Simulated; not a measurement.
# GaH₄+ (singlet): one geometry, many settings at scale of all distances = 1.309

What do other methods and options give for GaH₄+ (singlet) at this geometry, and how long do they take?

Program: an electronic-structure code, Gaussian basis. Level of theory: the settings change from run to run. These are calculated values, not measurements.

13 further runs of the same task are left out: 6 for a known fault of the program, 7 that didn't finish.

### Step 1. The system

The geometry derives from a PBE0/def2-TZVP stationary point (not a proven minimum). All distances are scaled together. No spin-orbit coupling is included. The filled d shell of Ga may be among the frozen orbitals whatever the setting's name suggests; the logs give the count.

5 atoms, charge 1, spin multiplicity 1.

Atoms are counted from 1 here; the program's logs count them from 0.

No contacts short enough for the rule that draws bonds.

### Step 2. CASCI(2,7)/cc-pVDZ

The input, in.yaml:

```yaml
crystal:
  periodic: [false, false, false]
  atoms:
    - {symbol: Ga, position_ang: [0.000000, 0.000000, -0.072248]}
    - {symbol: H, position_ang: [0.000000, 1.990561, -0.259070]}
    - {symbol: H, position_ang: [0.000000, 0.500721, 2.757919]}
    - {symbol: H, position_ang: [0.000000, -1.990561, -0.259070]}
    - {symbol: H, position_ang: [0.000000, -0.500721, 2.757919]}
basis:
  gaussian: {orbitals: cc-pVDZ}
total_charge: 1
correlation: {active_space: {window: {electrons: 2, orbitals: 7}, fixed_orbitals: true}}
```

On the command line:

```
> dft run in.yaml --threads 1 --pin off --events-out ev --progress --plain --max-ram 2393MiB
```

Standard output:

```text
Functional definition: HF
  name "HF"
  cite "Fock, Z. Phys. 61, 126 (1930) doi:10.1007/BF01340294"
  parent pbe
  exchange = exact_x
  correlation = 0
495 factors; integrals over basis functions are off by at most 1.2e-3 eV
mean field evaluation 1: about -52384.5065 eV, gradient 6.7e0 eV
mean field evaluation 2: about -52384.5103 eV, gradient 6.7e0 eV
mean field evaluation 4: about -52384.9146 eV, gradient 4.6e-1 eV
mean field evaluation 8: about -52384.9157 eV, gradient 4.1e-5 eV
mean field -52384.91567753 eV, -1925.1101433779 hartree, gradient 1.1e-6 eV, S^2 0.000000; 0 other end points of the search recorded, 0 dependent functions left out
reference -52384.91567753 eV, -1925.1101433779 hartree; 17, 17 occupied and 30, 30 virtual orbitals, 495 factors
state -52385.43656289 eV, -1925.1292855620 hartree
Total energy: -52385.43656289 eV, -1925.1292855620 hartree
```

Run time: 0.27 s. Hardware: 1 thread of Arm Neoverse V2, shared host.

From the report: 19 determinants; active occupations 1.92, 0.08, 0.00, 0.00, 0.00, 0.00, 0.00.

### Step 3. CASCI(2,4)/cc-pVDZ

in.yaml: that of step 2 with these lines changed.

```diff
@@ -11,2 +11,3 @@
 total_charge: 1
-correlation: {active_space: {window: {electrons: 2, orbitals: 7}, fixed_orbitals: true}}
+correlation: {active_space: {window: {electrons: 2, orbitals: 4}, fixed_orbitals: true, states: [{multiplicity: 1, weights: [1, 1, 1, 1]}], root: 0}}
+scf: {lower_state_search: full}
```

Same command.

Standard output:

```text
Functional definition: HF
  name "HF"
  cite "Fock, Z. Phys. 61, 126 (1930) doi:10.1007/BF01340294"
  parent pbe
  exchange = exact_x
  correlation = 0
899 factors; integrals over basis functions are off by at most 1.7e-7 eV
mean field evaluation 1: about -52384.5029 eV, gradient 6.7e0 eV
mean field evaluation 2: about -52384.5097 eV, gradient 6.8e0 eV
mean field evaluation 4: about -52384.9143 eV, gradient 4.6e-1 eV
mean field evaluation 8: about -52384.9157 eV, gradient 6.5e-5 eV
mean field -52384.91569872 eV, -1925.1101441567 hartree, gradient 2.5e-6 eV, S^2 0.000000; 0 other end points of the search recorded, 0 dependent functions left out
reference -52384.91569872 eV, -1925.1101441567 hartree; 17, 17 occupied and 30, 30 virtual orbitals, 899 factors
state -52385.38751399 eV, -1925.1274830482 hartree
state -52379.03784341 eV, -1924.8941369583 hartree
state -52378.63093515 eV, -1924.8791833554 hartree
state -52377.33071375 eV, -1924.8314011005 hartree
Total energy: -52385.38751399 eV, -1925.1274830482 hartree
```

Run time: 0.54 s. Hardware: 1 thread of Arm Neoverse V2, shared host.

From the report: 6 determinants; active occupations (of the averaged states) 1.23, 0.27, 0.25, 0.25.

### Step 4. NEVPT4(SD)(4,4)/STO-3G

in.yaml: that of step 3 with these lines changed.

```diff
@@ -9,5 +9,5 @@
 basis:
-  gaussian: {orbitals: cc-pVDZ}
+  gaussian: {orbitals: STO-3G}
 total_charge: 1
-correlation: {active_space: {window: {electrons: 2, orbitals: 4}, fixed_orbitals: true, states: [{multiplicity: 1, weights: [1, 1, 1, 1]}], root: 0}}
-scf: {lower_state_search: full}
+correlation: {method: fic_nevpt4_sd, electrons: valence, active_space: {window: {electrons: 4, orbitals: 4}}}
+scf: {lower_state_search: light}
```

Same command.

Standard output, cut to the lines that bear on the results:

```text
Functional definition: HF
  name "HF"
  cite "Fock, Z. Phys. 61, 126 (1930) doi:10.1007/BF01340294"
  parent pbe
[...]
217 factors; integrals over basis functions are off by at most 1.3e-4 eV
[...]
mean field -51775.55086450 eV, -1902.7163995416 hartree, gradient 2.2e-6 eV, S^2 0.000000; 2 other end points of the search recorded, 0 dependent functions left out; unrestricted orbitals would lower it
reference -51775.55086450 eV, -1902.7163995416 hartree; 17, 17 occupied and 5, 5 virtual orbitals, 217 factors
state -51777.20440867 eV, -1902.7771661691 hartree
state -51777.20440867 eV, -1902.7771661691 hartree; corrected -51778.79181774 eV, -1902.8355023763 hartree
state -51777.07452810 eV, -1902.7723931459 hartree
state -51777.07452810 eV, -1902.7723931459 hartree; corrected -51778.80273461 eV, -1902.8359035637 hartree
state -51777.07452810 eV, -1902.7723931459 hartree; corrected -51778.80273461 eV, -1902.8359035637 hartree
WARN: the results are in doubt because another end's mean lies 0.130 eV lower, and its corrected mean 0.011 eV higher
Total energy: -51778.80273461 eV, -1902.8359035637 hartree
In doubt: another end's mean lies 0.130 eV lower, and its corrected mean 0.011 eV higher
```

Wall time 1.2 s (1 thread of Arm Neoverse V2, shared host).

From the report: 20 determinants; active occupations 1.96, 1.88, 0.12, 0.04. The program marks this result as in doubt; its last lines say why.

### Step 5. NEVPT2(2,4)/6-31G*

in.yaml: that of step 4 with these lines changed.

```diff
@@ -9,5 +9,5 @@
 basis:
-  gaussian: {orbitals: STO-3G}
+  gaussian: {orbitals: "6-31G*"}
 total_charge: 1
-correlation: {method: fic_nevpt4_sd, electrons: valence, active_space: {window: {electrons: 4, orbitals: 4}}}
-scf: {lower_state_search: light}
+correlation: {method: sc_nevpt2, electrons: outside_noble_gas, active_space: {window: {electrons: 2, orbitals: 4}, states: [{multiplicity: 1, weights: [0.5, 0.5, 1, 1]}, {multiplicity: 3, weights: [1]}], root: 3}}
+accuracy: high
```

Launched as before.

Standard output, cut to the lines that bear on the results:

```text
Functional definition: HF
  name "HF"
  cite "Fock, Z. Phys. 61, 126 (1930) doi:10.1007/BF01340294"
  parent pbe
[...]
777 factors; integrals over basis functions are off by at most 4.6e-9 eV
[...]
mean field -52377.94507836 eV, -1924.8539785835 hartree, gradient 2.4e-8 eV, S^2 0.000000; 0 other end points of the search recorded, 0 dependent functions left out; unrestricted orbitals would lower it
reference -52377.94507836 eV, -1924.8539785835 hartree; 17, 17 occupied and 26, 26 virtual orbitals, 777 factors
state -52378.32029944 eV, -1924.8677677038 hartree
state -52372.69181808 eV, -1924.6609248288 hartree
state -52372.27136601 eV, -1924.6454735005 hartree
state -52370.37704200 eV, -1924.5758583769 hartree
state -52378.32029944 eV, -1924.8677677038 hartree; corrected -52380.24614259 eV, -1924.9385411342 hartree
state -52372.69181808 eV, -1924.6609248288 hartree; corrected -52374.71894721 eV, -1924.7354204503 hartree
state -52372.27136601 eV, -1924.6454735005 hartree; corrected -52374.33461864 eV, -1924.7212966361 hartree
state -52370.37704200 eV, -1924.5758583769 hartree; corrected -52372.74548463 eV, -1924.6628970383 hartree
state -52375.23749251 eV, -1924.7544766387 hartree
state -52375.23749251 eV, -1924.7544766387 hartree; corrected -52377.38953200 eV, -1924.8335626311 hartree
Total energy: -52372.74548463 eV, -1924.6628970383 hartree
```

Run time: 1.3 s. Hardware: 1 thread of Arm Neoverse V2, shared host.

From the report: 10 determinants; active occupations (of the averaged states) 1.17, 0.46, 0.25, 0.13.

### Step 6. CCSDT(Q)/B on RHF/6-31G*

in.yaml: that of step 5 with these lines changed.

```diff
@@ -11,3 +11,5 @@
 total_charge: 1
-correlation: {method: sc_nevpt2, electrons: outside_noble_gas, active_space: {window: {electrons: 2, orbitals: 4}, states: [{multiplicity: 1, weights: [0.5, 0.5, 1, 1]}, {multiplicity: 3, weights: [1]}], root: 3}}
-accuracy: high
+magnetization: {spin_polarized: false}
+hamiltonian: {pseudopotentials: {relativity: none}}
+correlation: {method: ccsdt_q_b, electrons: valence}
+scf: {lower_state_search: off}
```

The command is unchanged.

Standard output, cut to the lines that bear on the results:

```text
Functional definition: HF
  name "HF"
  cite "Fock, Z. Phys. 61, 126 (1930) doi:10.1007/BF01340294"
  parent pbe
[...]
739 factors; integrals over basis functions are off by at most 1.8e-7 eV
[...]
mean field -52377.94507834 eV, -1924.8539785828 hartree, gradient 4.6e-6 eV, S^2 0.000000; 0 other end points of the search recorded, 0 dependent functions left out
9 core orbitals not correlated: weight in the atoms' cores, before any rotation towards them, 1.000 or more for the frozen orbitals, at most 0.000 for the correlated occupied ones
reference -52377.94507834 eV, -1924.8539785828 hartree; 8, 8 occupied and 26, 26 virtual orbitals, 739 factors
second order -6.94500316 eV of doubles, -0.00000000 eV of singles
cycle   1  -6.80146772 eV  change    1.4e-1 eV  update   1.1e-1
[...]
cycle  17  -7.63020374 eV  change   -1.5e-7 eV  update   2.0e-7
perturbative correction 0.00249761 eV, 0.0000917855 hartree
Total energy: -52385.57278447 eV, -1925.1342916127 hartree
Checks for a lower state left out: stability, starts, cluster_reference, orbital_swaps, neighbouring_geometries, increment
```

It took 7.5 s on 1 thread of Arm Neoverse V2, shared host.

From the report: correlation -7.6277 eV; T1 0.021; largest double amplitude 0.26.

### Step 7. CCSDT(Q)/B on UHF/cc-pVDZ

in.yaml: that of step 6 with these lines changed.

```diff
@@ -9,7 +9,6 @@
 basis:
-  gaussian: {orbitals: "6-31G*"}
+  gaussian: {orbitals: cc-pVDZ}
 total_charge: 1
-magnetization: {spin_polarized: false}
-hamiltonian: {pseudopotentials: {relativity: none}}
-correlation: {method: ccsdt_q_b, electrons: valence}
-scf: {lower_state_search: off}
+magnetization: {spin_polarized: true, initial_magnetization: 0}
+correlation: {method: ccsdt_q_b, electrons: outside_noble_gas, diis_vectors: 12}
+output: {forces: true}
```

The command is unchanged.

Standard output, cut to the lines that bear on the results:

```text
Functional definition: HF
  name "HF"
  cite "Fock, Z. Phys. 61, 126 (1930) doi:10.1007/BF01340294"
  parent pbe
[...]
899 factors; integrals over basis functions are off by at most 1.7e-7 eV
[...]
mean field -52385.13436691 eV, -1925.1181800646 hartree, gradient 8.7e-7 eV, S^2 0.555988; 6 other end points of the search recorded, 0 dependent functions left out
determinant -52385.13436691 eV, -1925.1181800646 hartree, with singles and doubles -52388.26676295 eV, -1925.2332934957 hartree
determinant -52384.91569872 eV, -1925.1101441567 hartree, with singles and doubles -52388.35960584 eV, -1925.2367054093 hartree
14 core orbitals not correlated: weight in the atoms' cores, before any rotation towards them, 1.000 or more for the frozen orbitals, at most 0.000 for the correlated occupied ones
reference -52385.13436691 eV, -1925.1181800646 hartree; 3, 3 occupied and 30, 30 virtual orbitals, 899 factors
second order -1.84555194 eV of doubles, -0.00000000 eV of singles
cycle   1  -2.34377971 eV  change   -5.0e-1 eV  update   8.3e-2
[...]
cycle  18  -3.23385633 eV  change    2.8e-7 eV  update   4.2e-7
perturbative correction -0.00424521 eV, -0.0001560085 hartree
[...]
Total energy: -52388.37246845 eV, -1925.2371781013 hartree
Atom 0 at     0.000000     0.000000    -0.072248 Å, force    -0.000000     0.000000    -0.399972 eV/Å
Atom 1 at     0.000000     1.990561    -0.259070 Å, force     0.000000    -2.448483     0.286860 eV/Å
Atom 2 at     0.000000     0.500721     2.757919 Å, force     0.000000    -4.062225    -0.086874 eV/Å
Atom 3 at     0.000000    -1.990561    -0.259070 Å, force    -0.000000     2.448483     0.286860 eV/Å
Atom 4 at     0.000000    -0.500721     2.757919 Å, force     0.000000     4.062225    -0.086874 eV/Å
Dipole moment:    -0.000000     0.000000     0.029730 e Å
```

Run time: 29 s. Hardware: 1 thread of Arm Neoverse V2, shared host; peak memory 0.58 GiB.

From the report: ⟨S²⟩ of the determinant 0.556 (pure singlet: 0.00); correlation -3.2381 eV; T1 0.117; largest double amplitude 0.22. The determinant is far from a pure spin state, so its energy mixes those of several spin states (harmless only where they are near-degenerate, as at dissociation).

### Step 8. The runs in one table

Where basis and cores are those of an earlier FCI/cc-pVDZ run (-52388.3793 eV), and the state is the same kind, the miss against it is given. † marks a result that the program doubts.

| level | correlated | functions | energy (eV) | from FCI (meV) | time |
| --- | --- | --- | --- | --- | --- |
| CASCI(2,7)/cc-pVDZ |  | 47 | -52385.4366 | 2942.8 | 0.27 s |
| CASCI(2,4)/cc-pVDZ (lowest root of an average) |  | 47 | -52385.3875 |  | 0.54 s |
| NEVPT4(SD)(4,4)/STO-3G † | valence | 22 | -51778.8027 |  | 1.2 s |
| NEVPT2(2,4)/6-31G* (excited root 3 of an average) | outside noble gas | 43 | -52372.7455 |  | 1.3 s |
| CCSDT(Q)/B on RHF/6-31G* | valence | 43 | -52385.5728 |  | 7.5 s |
| CCSDT(Q)/B on UHF/cc-pVDZ | outside noble gas | 47 | -52388.3725 | 6.8 | 29 s |

### Step 9. Results

```
quantity                            value
    runs                                6
quickest       CASCI(2,7)/cc-pVDZ, 0.27 s
 slowest  CCSDT(Q)/B on UHF/cc-pVDZ, 29 s
```

Total energies in different bases, with other cores or another treatment of relativity can't be set against each other. CCSDT(Q)/B on UHF/cc-pVDZ took 106 times as long as CASCI(2,7)/cc-pVDZ; the jobs differ in more than the method. Hartree-Fock, CASSCF and CASCI lack dynamic correlation by design.
